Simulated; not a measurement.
# TiHO (doublet): PBE, BLYP, r2SCAN, B97M-V, PBE0, B3LYP, wB97M-V over vertical spin and charge gaps, def2-QZVPP

How well do these functionals follow the top wave-function level for TiHO (doublet) over vertical spin and charge gaps?

Method: def2-QZVPP, all electrons in the functionals; program: unnamed code, Gaussian basis.

The runs, in order: PBE, BLYP, r2SCAN, B97M-V, PBE0, B3LYP, wB97M-V, at charge 0, doublet; charge 0, quartet; charge 1, singlet; charge 1, triplet.

2 further runs of the same task are left out: 2 set aside as unsound or not needed.

## Step 1: The system

The geometry is a PBE0/def2-TZVP stationary point (not a proven minimum).

3 atoms, charge 0, spin multiplicity 2.

Atoms are counted from 1 here; the program's logs count them from 0.

Bond lengths: Ti1–O2 1.607 Å, Ti1–H3 1.793 Å. Angles: O2–Ti1–H3 119.4°.

No dispersion term is added; B97M-V, wB97M-V hold VV10 nonlocal correlation. B3LYP takes the VWN-RPA correlation.

The geometry shown and the zero of energy belong to the point charge 0, doublet. The yardstick, UCCSD(T), and other wave-function levels (R restricted, U unrestricted, valence and pair active spaces) come from earlier runs.

## Step 2: PBE, charge 0, doublet

in.yaml reads:

```yaml
crystal:
  periodic: [false, false, false]
  atoms:
    - {symbol: Ti, position_ang: [0.000000, -0.075060, 0.375924]}
    - {symbol: O, position_ang: [0.000000, 0.139135, -1.216428]}
    - {symbol: H, position_ang: [0.000000, 1.356032, 1.456176]}
basis:
  gaussian: {orbitals: "def2-QZVPP.json"}
magnetization: {spin_polarized: true, initial_magnetization: 1}
hamiltonian: {xc: {name: PBE}}
output: {orbitals: {seedname: orbitals}}
```

Started as:

```sh
$ dft run in.yaml --threads 2 --pin off --events-out ev --progress --plain --max-ram 15360MiB --backend cuda --devices 0, --max-vram 18GiB
```

Log (excerpt; [...] marks lines left out):

```text
Functional definition: PBE
  name "PBE"
  cite "Perdew, Burke & Ernzerhof, Phys. Rev. Lett. 77, 3865 (1996) doi:10.1103/PhysRevLett.77.3865"
  parent pbe
[...]
712 factors; their error is unknown
[...]
mean field -25171.46788943 eV, -925.0343831029 hartree, gradient 1.1e-6 eV, S^2 0.757684; 8 other end points of the search recorded, 0 dependent functions left out
reference -25171.46794235 eV, -925.0343850476 hartree; 16, 15 occupied and 164, 165 virtual orbitals, 712 factors
Total energy: -25171.46794235 eV, -925.0343850476 hartree
```

Wall time 6 s (1 × H100 (card shared with other runs) with 2 threads of AMD EPYC 7R13, shared host); peak host memory 0.82 GiB.

From the report: ⟨S²⟩ of the determinant 0.758 (pure doublet: 0.75).

## Step 3: PBE, charge 0, quartet

in.yaml: that of step 2 with these lines changed.

```diff
@@ -8,3 +8,3 @@
   gaussian: {orbitals: "def2-QZVPP.json"}
-magnetization: {spin_polarized: true, initial_magnetization: 1}
+magnetization: {spin_polarized: true, initial_magnetization: 3}
 hamiltonian: {xc: {name: PBE}}
```

Same command.

Log (excerpt; [...] marks lines left out):

```text
Functional definition: PBE
  name "PBE"
  cite "Perdew, Burke & Ernzerhof, Phys. Rev. Lett. 77, 3865 (1996) doi:10.1103/PhysRevLett.77.3865"
  parent pbe
[...]
712 factors; their error is unknown
[...]
mean field -25168.39656989 eV, -924.9215141917 hartree, gradient 9.6e-6 eV, S^2 3.756738; 7 other end points of the search recorded, 0 dependent functions left out
reference -25168.39662546 eV, -924.9215162339 hartree; 17, 14 occupied and 163, 166 virtual orbitals, 712 factors
Total energy: -25168.39662546 eV, -924.9215162339 hartree
```

Wall time 8.5 s (1 × H100 (card shared with other runs) with 2 threads of AMD EPYC 7R13, shared host); peak host memory 0.86 GiB.

From the report: ⟨S²⟩ of the determinant 3.757 (pure quartet: 3.75).

From charge 0, doublet: +296.3 kJ/mol.

## Step 4: PBE, charge 1, singlet

in.yaml: that of step 3 with these lines changed.

```diff
@@ -8,3 +8,4 @@
   gaussian: {orbitals: "def2-QZVPP.json"}
-magnetization: {spin_polarized: true, initial_magnetization: 3}
+total_charge: 1
+magnetization: {spin_polarized: true, initial_magnetization: 0}
 hamiltonian: {xc: {name: PBE}}
```

The command is unchanged.

Log (excerpt; [...] marks lines left out):

```text
Functional definition: PBE
  name "PBE"
  cite "Perdew, Burke & Ernzerhof, Phys. Rev. Lett. 77, 3865 (1996) doi:10.1103/PhysRevLett.77.3865"
  parent pbe
[...]
712 factors; their error is unknown
[...]
mean field -25163.67358091 eV, -924.7479475477 hartree, gradient 4.7e-5 eV, S^2 0.000000; 6 other end points of the search recorded, 0 dependent functions left out
reference -25163.67362135 eV, -924.7479490342 hartree; 15, 15 occupied and 165, 165 virtual orbitals, 712 factors
Total energy: -25163.67362135 eV, -924.7479490342 hartree
```

Run time: 2.5 s. Hardware: 1 × H100 (card shared with other runs) with 2 threads of AMD EPYC 7R13, shared host; peak host memory 0.81 GiB.

From the report: ⟨S²⟩ of the determinant 0.000 (pure singlet: 0.00).

From charge 0, doublet: +752.0 kJ/mol.

## Step 5: PBE, charge 1, triplet

in.yaml: that of step 4 with these lines changed.

```diff
@@ -9,3 +9,3 @@
 total_charge: 1
-magnetization: {spin_polarized: true, initial_magnetization: 0}
+magnetization: {spin_polarized: true, initial_magnetization: 2}
 hamiltonian: {xc: {name: PBE}}
```

Same command.

Log (excerpt; [...] marks lines left out):

```text
Functional definition: PBE
  name "PBE"
  cite "Perdew, Burke & Ernzerhof, Phys. Rev. Lett. 77, 3865 (1996) doi:10.1103/PhysRevLett.77.3865"
  parent pbe
[...]
712 factors; their error is unknown
[...]
mean field -25161.91172146 eV, -924.6832004073 hartree, gradient 5.9e-6 eV, S^2 2.007814; 11 other end points of the search recorded, 0 dependent functions left out
reference -25161.91176378 eV, -924.6832019625 hartree; 16, 14 occupied and 164, 166 virtual orbitals, 712 factors
Total energy: -25161.91176378 eV, -924.6832019625 hartree
```

Run time: 8.5 s. Hardware: 1 × H100 (card shared with other runs) with 2 threads of AMD EPYC 7R13, shared host; peak host memory 0.81 GiB.

From the report: ⟨S²⟩ of the determinant 2.008 (pure triplet: 2.00).

From charge 0, doublet: +922.0 kJ/mol.

## Step 6: BLYP, charge 0, doublet

in.yaml: that of step 5 with these lines changed.

```diff
@@ -8,5 +8,3 @@
   gaussian: {orbitals: "def2-QZVPP.json"}
-total_charge: 1
-magnetization: {spin_polarized: true, initial_magnetization: 2}
-hamiltonian: {xc: {name: PBE}}
-output: {orbitals: {seedname: orbitals}}
+magnetization: {spin_polarized: true, initial_magnetization: 1}
+hamiltonian: {xc: {name: BLYP}}
```

The command is unchanged.

Log (excerpt; [...] marks lines left out):

```text
Functional definition: BLYP
  name "BLYP"
  cite "Becke, Phys. Rev. A 38, 3098 (1988) doi:10.1103/PhysRevA.38.3098"
  cite "Lee, Yang & Parr, Phys. Rev. B 37, 785 (1988) doi:10.1103/PhysRevB.37.785"
[...]
712 factors; their error is unknown
[...]
mean field -25180.31990388 eV, -925.3596886336 hartree, gradient 4.4e-6 eV, S^2 0.755792; 8 other end points of the search recorded, 0 dependent functions left out
reference -25180.32020008 eV, -925.3596995187 hartree; 16, 15 occupied and 164, 165 virtual orbitals, 712 factors
Total energy: -25180.32020008 eV, -925.3596995187 hartree
```

Wall time 6.5 s (1 × H100 (card shared with other runs) with 2 threads of AMD EPYC 7R13, shared host); peak host memory 0.82 GiB.

From the report: ⟨S²⟩ of the determinant 0.756 (pure doublet: 0.75).

## Step 7: BLYP, charge 0, quartet

in.yaml: that of step 6 with these lines changed.

```diff
@@ -8,3 +8,3 @@
   gaussian: {orbitals: "def2-QZVPP.json"}
-magnetization: {spin_polarized: true, initial_magnetization: 1}
+magnetization: {spin_polarized: true, initial_magnetization: 3}
 hamiltonian: {xc: {name: BLYP}}
```

The command is unchanged.

Log (excerpt; [...] marks lines left out):

```text
Functional definition: BLYP
  name "BLYP"
  cite "Becke, Phys. Rev. A 38, 3098 (1988) doi:10.1103/PhysRevA.38.3098"
  cite "Lee, Yang & Parr, Phys. Rev. B 37, 785 (1988) doi:10.1103/PhysRevB.37.785"
[...]
712 factors; their error is unknown
[...]
mean field -25177.18973700 eV, -925.2446571225 hartree, gradient 7.7e-6 eV, S^2 3.755435; 6 other end points of the search recorded, 0 dependent functions left out
reference -25177.19003263 eV, -925.2446679868 hartree; 17, 14 occupied and 163, 166 virtual orbitals, 712 factors
Total energy: -25177.19003263 eV, -925.2446679868 hartree
```

Run time: 6 s. Hardware: 1 × H100 (card shared with other runs) with 2 threads of AMD EPYC 7R13, shared host; peak host memory 0.85 GiB.

From the report: ⟨S²⟩ of the determinant 3.755 (pure quartet: 3.75).

From charge 0, doublet: +302.0 kJ/mol.

## Step 8: BLYP, charge 1, singlet

in.yaml: that of step 7 with these lines changed.

```diff
@@ -8,3 +8,4 @@
   gaussian: {orbitals: "def2-QZVPP.json"}
-magnetization: {spin_polarized: true, initial_magnetization: 3}
+total_charge: 1
+magnetization: {spin_polarized: true, initial_magnetization: 0}
 hamiltonian: {xc: {name: BLYP}}
```

Same command.

Log (excerpt; [...] marks lines left out):

```text
Functional definition: BLYP
  name "BLYP"
  cite "Becke, Phys. Rev. A 38, 3098 (1988) doi:10.1103/PhysRevA.38.3098"
  cite "Lee, Yang & Parr, Phys. Rev. B 37, 785 (1988) doi:10.1103/PhysRevB.37.785"
[...]
712 factors; their error is unknown
[...]
mean field -25172.51340187 eV, -925.0728049762 hartree, gradient 4.9e-5 eV, S^2 0.000000; 5 other end points of the search recorded, 0 dependent functions left out
reference -25172.51368939 eV, -925.0728155423 hartree; 15, 15 occupied and 165, 165 virtual orbitals, 712 factors
Total energy: -25172.51368939 eV, -925.0728155423 hartree
```

Run time: 2.8 s. Hardware: 1 × H100 (card shared with other runs) with 2 threads of AMD EPYC 7R13, shared host; peak host memory 0.81 GiB.

From the report: ⟨S²⟩ of the determinant 0.000 (pure singlet: 0.00).

From charge 0, doublet: +753.2 kJ/mol.

## Step 9: BLYP, charge 1, triplet

in.yaml: that of step 8 with these lines changed.

```diff
@@ -9,3 +9,3 @@
 total_charge: 1
-magnetization: {spin_polarized: true, initial_magnetization: 0}
+magnetization: {spin_polarized: true, initial_magnetization: 2}
 hamiltonian: {xc: {name: BLYP}}
```

Launched as before.

Log (excerpt; [...] marks lines left out):

```text
Functional definition: BLYP
  name "BLYP"
  cite "Becke, Phys. Rev. A 38, 3098 (1988) doi:10.1103/PhysRevA.38.3098"
  cite "Lee, Yang & Parr, Phys. Rev. B 37, 785 (1988) doi:10.1103/PhysRevB.37.785"
[...]
712 factors; their error is unknown
[...]
mean field -25170.71721828 eV, -925.0067964467 hartree, gradient 6.1e-6 eV, S^2 2.005725; 9 other end points of the search recorded, 0 dependent functions left out
reference -25170.71750324 eV, -925.0068069189 hartree; 16, 14 occupied and 164, 166 virtual orbitals, 712 factors
Total energy: -25170.71750324 eV, -925.0068069189 hartree
```

It took 17 s on 1 × H100 (card shared with other runs) with 2 threads of AMD EPYC 7R13, shared host; peak host memory 0.83 GiB.

From the report: ⟨S²⟩ of the determinant 2.006 (pure triplet: 2.00).

From charge 0, doublet: +926.5 kJ/mol.

## Step 10: r2SCAN, charge 0, doublet

in.yaml: that of step 9 with these lines changed.

```diff
@@ -8,4 +8,3 @@
   gaussian: {orbitals: "def2-QZVPP.json"}
-total_charge: 1
-magnetization: {spin_polarized: true, initial_magnetization: 2}
-hamiltonian: {xc: {name: BLYP}}
+magnetization: {spin_polarized: true, initial_magnetization: 1}
+hamiltonian: {xc: {name: r2SCAN}}
```

The command is unchanged.

Log (excerpt; [...] marks lines left out):

```text
Functional definition: r2SCAN
  name "r2SCAN"
  cite "Furness, Kaplan, Ning, Perdew & Sun, J. Phys. Chem. Lett. 11, 8208 (2020) doi:10.1021/acs.jpclett.0c02405"
  cite "Furness, Kaplan, Ning, Perdew & Sun, J. Phys. Chem. Lett. 11, 9248 (2020) doi:10.1021/acs.jpclett.0c03077"
  parent r2scan
[...]
712 factors; their error is unknown
[...]
mean field -25177.57736872 eV, -925.2589023254 hartree, gradient 3.2e-6 eV, S^2 0.766051; 7 other end points of the search recorded, 0 dependent functions left out
reference -25177.57739338 eV, -925.2589032318 hartree; 16, 15 occupied and 164, 165 virtual orbitals, 712 factors
Total energy: -25177.57739338 eV, -925.2589032318 hartree
```

Run time: 7.5 s. Hardware: 1 × H100 (card shared with other runs) with 2 threads of AMD EPYC 7R13, shared host; peak host memory 0.86 GiB.

From the report: ⟨S²⟩ of the determinant 0.766 (pure doublet: 0.75).

## Step 11: r2SCAN, charge 0, quartet

in.yaml: that of step 10 with these lines changed.

```diff
@@ -8,3 +8,3 @@
   gaussian: {orbitals: "def2-QZVPP.json"}
-magnetization: {spin_polarized: true, initial_magnetization: 1}
+magnetization: {spin_polarized: true, initial_magnetization: 3}
 hamiltonian: {xc: {name: r2SCAN}}
```

The command is unchanged.

Log (excerpt; [...] marks lines left out):

```text
Functional definition: r2SCAN
  name "r2SCAN"
  cite "Furness, Kaplan, Ning, Perdew & Sun, J. Phys. Chem. Lett. 11, 8208 (2020) doi:10.1021/acs.jpclett.0c02405"
  cite "Furness, Kaplan, Ning, Perdew & Sun, J. Phys. Chem. Lett. 11, 9248 (2020) doi:10.1021/acs.jpclett.0c03077"
  parent r2scan
[...]
712 factors; their error is unknown
[...]
mean field -25174.51757971 eV, -925.1464571534 hartree, gradient 2.0e-6 eV, S^2 3.761691; 10 other end points of the search recorded, 0 dependent functions left out
reference -25174.51760648 eV, -925.1464581372 hartree; 17, 14 occupied and 163, 166 virtual orbitals, 712 factors
Total energy: -25174.51760648 eV, -925.1464581372 hartree
```

Run time: 12 s. Hardware: 1 × H100 (card shared with other runs) with 2 threads of AMD EPYC 7R13, shared host; peak host memory 0.86 GiB.

From the report: ⟨S²⟩ of the determinant 3.762 (pure quartet: 3.75).

From charge 0, doublet: +295.2 kJ/mol.

## Step 12: r2SCAN, charge 1, singlet

in.yaml: that of step 11 with these lines changed.

```diff
@@ -8,3 +8,4 @@
   gaussian: {orbitals: "def2-QZVPP.json"}
-magnetization: {spin_polarized: true, initial_magnetization: 3}
+total_charge: 1
+magnetization: {spin_polarized: true, initial_magnetization: 0}
 hamiltonian: {xc: {name: r2SCAN}}
```

Launched as before.

Log (excerpt; [...] marks lines left out):

```text
Functional definition: r2SCAN
  name "r2SCAN"
  cite "Furness, Kaplan, Ning, Perdew & Sun, J. Phys. Chem. Lett. 11, 8208 (2020) doi:10.1021/acs.jpclett.0c02405"
  cite "Furness, Kaplan, Ning, Perdew & Sun, J. Phys. Chem. Lett. 11, 9248 (2020) doi:10.1021/acs.jpclett.0c03077"
  parent r2scan
[...]
712 factors; their error is unknown
[...]
mean field -25169.62493827 eV, -924.9666558967 hartree, gradient 1.7e-5 eV, S^2 0.000000; 2 other end points of the search recorded, 0 dependent functions left out
reference -25169.62495256 eV, -924.9666564219 hartree; 15, 15 occupied and 165, 165 virtual orbitals, 712 factors
Total energy: -25169.62495256 eV, -924.9666564219 hartree
```

Run time: 2 s. Hardware: 1 × H100 (card shared with other runs) with 2 threads of AMD EPYC 7R13, shared host; peak host memory 0.84 GiB.

From the report: ⟨S²⟩ of the determinant 0.000 (pure singlet: 0.00).

From charge 0, doublet: +767.3 kJ/mol.

## Step 13: r2SCAN, charge 1, triplet

in.yaml: that of step 12 with these lines changed.

```diff
@@ -9,3 +9,3 @@
 total_charge: 1
-magnetization: {spin_polarized: true, initial_magnetization: 0}
+magnetization: {spin_polarized: true, initial_magnetization: 2}
 hamiltonian: {xc: {name: r2SCAN}}
```

The command is unchanged.

Log (excerpt; [...] marks lines left out):

```text
Functional definition: r2SCAN
  name "r2SCAN"
  cite "Furness, Kaplan, Ning, Perdew & Sun, J. Phys. Chem. Lett. 11, 8208 (2020) doi:10.1021/acs.jpclett.0c02405"
  cite "Furness, Kaplan, Ning, Perdew & Sun, J. Phys. Chem. Lett. 11, 9248 (2020) doi:10.1021/acs.jpclett.0c03077"
  parent r2scan
[...]
712 factors; their error is unknown
[...]
mean field -25168.08485093 eV, -924.9100587310 hartree, gradient 1.1e-5 eV, S^2 2.013886; 6 other end points of the search recorded, 0 dependent functions left out
reference -25168.08486433 eV, -924.9100592235 hartree; 16, 14 occupied and 164, 166 virtual orbitals, 712 factors
Total energy: -25168.08486433 eV, -924.9100592235 hartree
```

Wall time 15 s (1 × H100 (card shared with other runs) with 2 threads of AMD EPYC 7R13, shared host); peak host memory 0.86 GiB.

From the report: ⟨S²⟩ of the determinant 2.014 (pure triplet: 2.00).

From charge 0, doublet: +915.9 kJ/mol.

## Step 14: B97M-V, charge 0, doublet

in.yaml: that of step 13 with these lines changed.

```diff
@@ -8,4 +8,3 @@
   gaussian: {orbitals: "def2-QZVPP.json"}
-total_charge: 1
-magnetization: {spin_polarized: true, initial_magnetization: 2}
-hamiltonian: {xc: {name: r2SCAN}}
+magnetization: {spin_polarized: true, initial_magnetization: 1}
+hamiltonian: {xc: {name: B97M-V}}
```

Same command.

Log (excerpt; [...] marks lines left out):

```text
Functional definition: B97M-V
  name "B97M-V"
  cite "Mardirossian & Head-Gordon, J. Chem. Phys. 142, 074111 (2015) doi:10.1063/1.4907719"
  cite "Becke, J. Chem. Phys. 107, 8554 (1997) doi:10.1063/1.475007"
  cite "Vydrov & Van Voorhis, J. Chem. Phys. 133, 244103 (2010) doi:10.1063/1.3521275"
  # Of w^i u^j: cxij and so on, Table III.
[...]
  gx(w, u) = cx00 + cx01*u + cx02*u^2 + (cx10 + cx11*u)*w
[...]
  gos(w, u) = cos00 + cos01*u + cos03*u^3 + cos10*w + cos32*w^3*u^2
[...]
      + integral(e_c_pw_mod_opposite_spin*gos(b97_w_opposite, b97_u_opposite)) + vv10(b, c)
712 factors; their error is unknown
[...]
mean field -25172.93079225 eV, -925.0881437897 hartree, gradient 5.6e-6 eV, S^2 0.765519; 7 other end points of the search recorded, 0 dependent functions left out
reference -25172.93086865 eV, -925.0881465976 hartree; 16, 15 occupied and 164, 165 virtual orbitals, 712 factors
Total energy: -25172.93086865 eV, -925.0881465976 hartree
```

Wall time 22 s (1 × H100 (card shared with other runs) with 2 threads of AMD EPYC 7R13, shared host); peak host memory 0.97 GiB.

From the report: ⟨S²⟩ of the determinant 0.766 (pure doublet: 0.75).

## Step 15: B97M-V, charge 0, quartet

in.yaml: that of step 14 with these lines changed.

```diff
@@ -8,3 +8,3 @@
   gaussian: {orbitals: "def2-QZVPP.json"}
-magnetization: {spin_polarized: true, initial_magnetization: 1}
+magnetization: {spin_polarized: true, initial_magnetization: 3}
 hamiltonian: {xc: {name: B97M-V}}
```

The command is unchanged.

Log (excerpt; [...] marks lines left out):

```text
Functional definition: B97M-V
  name "B97M-V"
  cite "Mardirossian & Head-Gordon, J. Chem. Phys. 142, 074111 (2015) doi:10.1063/1.4907719"
  cite "Becke, J. Chem. Phys. 107, 8554 (1997) doi:10.1063/1.475007"
  cite "Vydrov & Van Voorhis, J. Chem. Phys. 133, 244103 (2010) doi:10.1063/1.3521275"
  # Of w^i u^j: cxij and so on, Table III.
[...]
  gx(w, u) = cx00 + cx01*u + cx02*u^2 + (cx10 + cx11*u)*w
[...]
  gos(w, u) = cos00 + cos01*u + cos03*u^3 + cos10*w + cos32*w^3*u^2
[...]
      + integral(e_c_pw_mod_opposite_spin*gos(b97_w_opposite, b97_u_opposite)) + vv10(b, c)
712 factors; their error is unknown
[...]
mean field -25169.64128795 eV, -924.9672567367 hartree, gradient 2.5e-6 eV, S^2 3.758992; 8 other end points of the search recorded, 0 dependent functions left out
reference -25169.64136622 eV, -924.9672596129 hartree; 17, 14 occupied and 163, 166 virtual orbitals, 712 factors
Total energy: -25169.64136622 eV, -924.9672596129 hartree
```

It took 17 s on 1 × H100 (card shared with other runs) with 2 threads of AMD EPYC 7R13, shared host; peak host memory 0.94 GiB.

From the report: ⟨S²⟩ of the determinant 3.759 (pure quartet: 3.75).

From charge 0, doublet: +317.4 kJ/mol.

## Step 16: B97M-V, charge 1, singlet

in.yaml: that of step 15 with these lines changed.

```diff
@@ -8,3 +8,4 @@
   gaussian: {orbitals: "def2-QZVPP.json"}
-magnetization: {spin_polarized: true, initial_magnetization: 3}
+total_charge: 1
+magnetization: {spin_polarized: true, initial_magnetization: 0}
 hamiltonian: {xc: {name: B97M-V}}
```

The command is unchanged.

Log (excerpt; [...] marks lines left out):

```text
Functional definition: B97M-V
  name "B97M-V"
  cite "Mardirossian & Head-Gordon, J. Chem. Phys. 142, 074111 (2015) doi:10.1063/1.4907719"
  cite "Becke, J. Chem. Phys. 107, 8554 (1997) doi:10.1063/1.475007"
  cite "Vydrov & Van Voorhis, J. Chem. Phys. 133, 244103 (2010) doi:10.1063/1.3521275"
  # Of w^i u^j: cxij and so on, Table III.
[...]
  gx(w, u) = cx00 + cx01*u + cx02*u^2 + (cx10 + cx11*u)*w
[...]
  gos(w, u) = cos00 + cos01*u + cos03*u^3 + cos10*w + cos32*w^3*u^2
[...]
      + integral(e_c_pw_mod_opposite_spin*gos(b97_w_opposite, b97_u_opposite)) + vv10(b, c)
712 factors; their error is unknown
[...]
mean field -25164.83681222 eV, -924.7906955102 hartree, gradient 3.2e-5 eV, S^2 0.000000; 2 other end points of the search recorded, 0 dependent functions left out
reference -25164.83686825 eV, -924.7906975693 hartree; 15, 15 occupied and 165, 165 virtual orbitals, 712 factors
Total energy: -25164.83686825 eV, -924.7906975693 hartree
```

Run time: 2.2 s. Hardware: 1 × H100 (card shared with other runs) with 2 threads of AMD EPYC 7R13, shared host; peak host memory 0.92 GiB.

From the report: ⟨S²⟩ of the determinant 0.000 (pure singlet: 0.00).

From charge 0, doublet: +781.0 kJ/mol.

## Step 17: B97M-V, charge 1, triplet

in.yaml: that of step 16 with these lines changed.

```diff
@@ -9,3 +9,3 @@
 total_charge: 1
-magnetization: {spin_polarized: true, initial_magnetization: 0}
+magnetization: {spin_polarized: true, initial_magnetization: 2}
 hamiltonian: {xc: {name: B97M-V}}
```

Same command.

Log (excerpt; [...] marks lines left out):

```text
Functional definition: B97M-V
  name "B97M-V"
  cite "Mardirossian & Head-Gordon, J. Chem. Phys. 142, 074111 (2015) doi:10.1063/1.4907719"
  cite "Becke, J. Chem. Phys. 107, 8554 (1997) doi:10.1063/1.475007"
  cite "Vydrov & Van Voorhis, J. Chem. Phys. 133, 244103 (2010) doi:10.1063/1.3521275"
  # Of w^i u^j: cxij and so on, Table III.
[...]
  gx(w, u) = cx00 + cx01*u + cx02*u^2 + (cx10 + cx11*u)*w
[...]
  gos(w, u) = cos00 + cos01*u + cos03*u^3 + cos10*w + cos32*w^3*u^2
[...]
      + integral(e_c_pw_mod_opposite_spin*gos(b97_w_opposite, b97_u_opposite)) + vv10(b, c)
712 factors; their error is unknown
[...]
mean field -25163.08292325 eV, -924.7262412793 hartree, gradient 6.7e-6 eV, S^2 2.014090; 8 other end points of the search recorded, 0 dependent functions left out
reference -25163.08297930 eV, -924.7262433390 hartree; 16, 14 occupied and 164, 166 virtual orbitals, 712 factors
Total energy: -25163.08297930 eV, -924.7262433390 hartree
```

Run time: 27 s. Hardware: 1 × H100 (card shared with other runs) with 2 threads of AMD EPYC 7R13, shared host; peak host memory 0.94 GiB.

From the report: ⟨S²⟩ of the determinant 2.014 (pure triplet: 2.00).

From charge 0, doublet: +950.2 kJ/mol.

[end of part 1 of 2]
